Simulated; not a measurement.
**InGa₃N₄: two normal modes frozen in**

Aim: map the energy of InGa3N4 (P3m1, No. 156; 8 atoms in the cell) over two coordinates, and find its wells, ridges and stiffness.

Program: an electronic-structure code. Level of theory: DFT PBE, scalar-relativistic, plane waves, PAW. These are calculated values, not measurements.

1 further run of the same task is left out (set aside as unsound or not needed).

## Step 1: The structure to begin with

It takes space group P3m1 (No. 156, trigonal). Conventional cell: a = 3.306 Å, b = 3.306 Å, c = 10.825 Å, α = 90.00°, β = 90.00°, γ = 120.00°. In (site symmetry 3m) is surrounded by 4 N at 2.10 to 2.20 Å. Ga (site symmetry 3m) is surrounded by 4 N at 1.94 to 2.01 Å. Ga (site symmetry 3m) has 4 N at 1.97 to 2.01 Å as nearest neighbours. N (site symmetry 3m) is surrounded by 1 Ga at 1.94 Å and 3 In at 2.10 Å. N (site symmetry 3m) has 4 Ga at 1.97 to 2.01 Å as nearest neighbours. N (site symmetry 3m) is surrounded by 3 Ga at 2.01 Å and 1 In at 2.20 Å.

As a file:

```xyz
8
Lattice="3.3056 0.0000 0.0000 -1.6528 2.8627 0.0000 0.0000 0.0000 10.8252" Properties=species:S:1:pos:R:3 pbc="T T T"
In    0.0000    0.0000   10.8093
Ga    1.6528    0.9542    2.8090
Ga    1.6528    0.9542    7.9891
Ga    0.0000    0.0000    5.3934
N     1.6528    0.9542    0.8656
N     1.6528    0.9542    6.0184
N     0.0000    0.0000    3.4255
N     0.0000    0.0000    8.6079
```

Source of the structure: the Materials Project (structure only).

## Step 2: Quick check of gap, pressure and forces

Contents of input.yaml:

```yaml
crystal:
  lattice:
    - [3.3056061984, 0.0, 0.0]
    - [-1.6528030992, 2.8627389427, 0.0]
    - [0.0, 0.0, 10.825164]
  atoms:
    - { symbol: In, position: [0.0, 0.0, 0.998534] }
    - { symbol: Ga, position: [0.66666667, 0.33333333, 0.259491] }
    - { symbol: Ga, position: [0.66666667, 0.33333333, 0.738009] }
    - { symbol: Ga, position: [0.0, 0.0, 0.498224] }
    - { symbol: "N", position: [0.66666667, 0.33333333, 0.079963] }
    - { symbol: "N", position: [0.66666667, 0.33333333, 0.555965] }
    - { symbol: "N", position: [0.0, 0.0, 0.316436] }
    - { symbol: "N", position: [0.0, 0.0, 0.795179] }
basis:
  ecutwfc: 520.0
kpoints:
  mp_grid: { grid: [6, 6, 2] }
hamiltonian:
  xc: pbe
scf:
  occupations: { method: gaussian, width: 0.1 }
output:
  forces: true
  stress: true
  eigenvalues: true
```

Launch:

```sh
> dft run input.yaml --threads 2 --pin off --max-ram 4096MiB --backend cpu --events-out ev --progress --plain --runs-dir out
```

Log (excerpt; [...] marks lines left out):

```text
Warning: RAYON_NUM_THREADS=2 ignored (pool sized by the plan → 2); use --threads N
[...]
Pseudopotentials: kind: paw
Pseudopotential: In, paw, valence charge 13, recommended cutoff 420 eV (normal), In.paw
Pseudopotential: Ga, paw, valence charge 13, recommended cutoff 420 eV (normal), Ga.paw
Pseudopotential: N, paw, valence charge 5, recommended cutoff 420 eV (normal), N.paw
Functional definition: PBE
[...]
Crystal: 8 atoms, lattice volume = 102.439 Å³
Basis set: ecut = 520 eV, 2765 PW (Γ), exchange–correlation on 50×50×162 points (8 copies of the dense FFT grid, shifted against one another)
Bands: 44, of which v1, the nominal top of the filled ones, is band 36 counted from 1 (35 counted from 0)
Symmetry: 6 space group operations
[...]
Entropy (-TS):   -0.000000 eV (-0.000 meV/atom)
Fermi energy:    9.793447 eV
[...]
--- Forces (eV/Å), atoms counted from 1 ---
  atom   1  In     0.00000000     0.00000000    -0.00509954
  atom   2  Ga     0.00000000    -0.00000000    -0.02500647
  atom   3  Ga     0.00000000    -0.00000000    -0.01213207
  atom   4  Ga     0.00000000     0.00000000     0.05531690
  atom   5  N     -0.00000000     0.00000000    -0.06210975
  atom   6  N      0.00000000    -0.00000000    -0.02299366
  atom   7  N      0.00000000     0.00000000     0.02174002
  atom   8  N      0.00000000     0.00000000     0.05030913
[...]
--- Stress (GPa, compression-positive) ---
       -0.259424       0.000000      -0.000000
        0.000000      -0.259424       0.000000
       -0.000000       0.000000      -0.023949
  P = ⅓ Tr σ = -0.1809 GPa (-1.809 kbar)
--- Band table (eV; the first three rows and the last of 14) ---
[...]
```

Run time: 4 s. Hardware: 2 threads of Arm Neoverse V1, shared host; peak memory 0.39 GiB.

The probe gives pressure -0.2 GPa, largest force 0.06 eV/Å, gap on this mesh 0.59 eV. By this gap the next run takes a mesh of 12×12×4 and a smearing of 0.02 eV.

(Continued in part 2 of 4.)
